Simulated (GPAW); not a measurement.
Input of a GPAW 26.7.0 run:

run.py

```python
from ase import Atoms
from ase.dft.bandgap import bandgap
from ase.io import write
from ase.units import GPa
from gpaw import GPAW, PW, setup_paths

setup_paths.insert(0, '.')

atoms = Atoms(['Co', 'Mn'],
              cell=[[2.8536, 0.0, 0.0],
                    [0.0, 2.8536, 0.0],
                    [0.0, 0.0, 2.8536]],
              scaled_positions=[[0.5, 0.5, 0.5],
                                [0.0, 0.0, 0.0]],
              pbc=True)
atoms.set_initial_magnetic_moments([2.0, 4.0])

calc = GPAW(mode=PW(600),
            xc='PBEsol',
            kpts={'size': (9, 9, 9), 'gamma': True},
            occupations={'name': 'fermi-dirac', 'width': 0.05},
            setups={'Co': ':d,8.0'},
            nbands=24,
            convergence={'density': 1e-05, 'energy': 1e-05},
            maxiter=150,
            txt='gpaw.txt')
atoms.calc = calc
energy = atoms.get_potential_energy()
forces = atoms.get_forces()
stress = atoms.get_stress()
calc.write('gs.gpw')
write('result.traj', atoms)
print(f'Energy: {energy:.6f} eV')
print('Forces (eV/A):')
print(forces.round(4))
print('Stress (GPa):', (stress / GPa).round(3))
print('Moments:', calc.get_magnetic_moments().round(3))
print('Fermi level:', round(calc.get_fermi_level(), 4), 'eV')
print(f'Gap: {bandgap(calc)[0]:.4f} eV, direct: {bandgap(calc, direct=True)[0]:.4f} eV')

path = atoms.cell.bandpath('GXMGRX,MR', npoints=100, eps=1e-4)
bs_calc = calc.fixed_density(kpts=path, symmetry='off', nbands=34,
                             convergence={'bands': 'CBM+6.0', 'eigenstates': 1e-6}, txt='bands.txt')
bs = bs_calc.band_structure()
bs.write('bs.json')
print(f'Gap on the path: {bandgap(bs_calc)[0]:.4f} eV')
```

Potentials or basis: PAW data sets generated in the run's folder for this functional, pw.

The run is started by

```bash
$ gpaw-setup -f PBEsol Co Mn
$ OMP_NUM_THREADS=1 python run.py
```

Q: Predict the site moments.

A: Co +2.15; Mn +2.16 μB.

Q: Estimate the pressure.

A: 5.1 GPa.

Q: Estimate the net moment.

A: 4.30 μB per cell.

Levels at the corners of the path, in eV from the Fermi level:
Spin up:
```
point  band 11  band 12  band 13  band 14  band 15  band 16
    Γ    -1.62    -1.62     0.12     0.12     0.12     9.76
    X    -2.20    -2.13    -1.17    -1.17    -0.24     1.36
    M    -0.96     0.04     0.04     0.37     0.47     0.47
    Γ    -1.62    -1.62     0.12     0.12     0.12     9.76
    R    -2.89    -2.89     0.42     0.42     7.79     7.79
    X    -2.20    -2.13    -1.17    -1.17    -0.24     1.36
    M    -0.96     0.04     0.04     0.37     0.47     0.47
    R    -2.89    -2.89     0.42     0.42     7.79     7.79
```
Spin down:
```tsv
point	band 7	band 8	band 9	band 10	band 11	band 12	band 13	band 14
Γ	-1.77	-1.44	-1.44	-1.44	2.54	2.54	2.54	4.71
X	-1.65	-1.65	-0.97	-0.45	0.80	0.80	1.99	2.96
M	-2.44	-2.44	0.70	0.70	1.35	2.56	2.56	2.63
Γ	-1.77	-1.44	-1.44	-1.44	2.54	2.54	2.54	4.71
R	-2.91	-1.47	-1.47	-1.47	2.68	2.68	6.60	6.60
X	-1.65	-1.65	-0.97	-0.45	0.80	0.80	1.99	2.96
M	-2.44	-2.44	0.70	0.70	1.35	2.56	2.56	2.63
R	-2.91	-1.47	-1.47	-1.47	2.68	2.68	6.60	6.60
```

Caveat: the U is typed as a test and isn't derived for this compound. The state reached can hang on the start; a lower one may exist.

The PBEsol+U band structure behind this (2 atoms in its input) took 1.8 min of wall time on one thread of Arm Neoverse V1. The host was shared, so the time is rough.
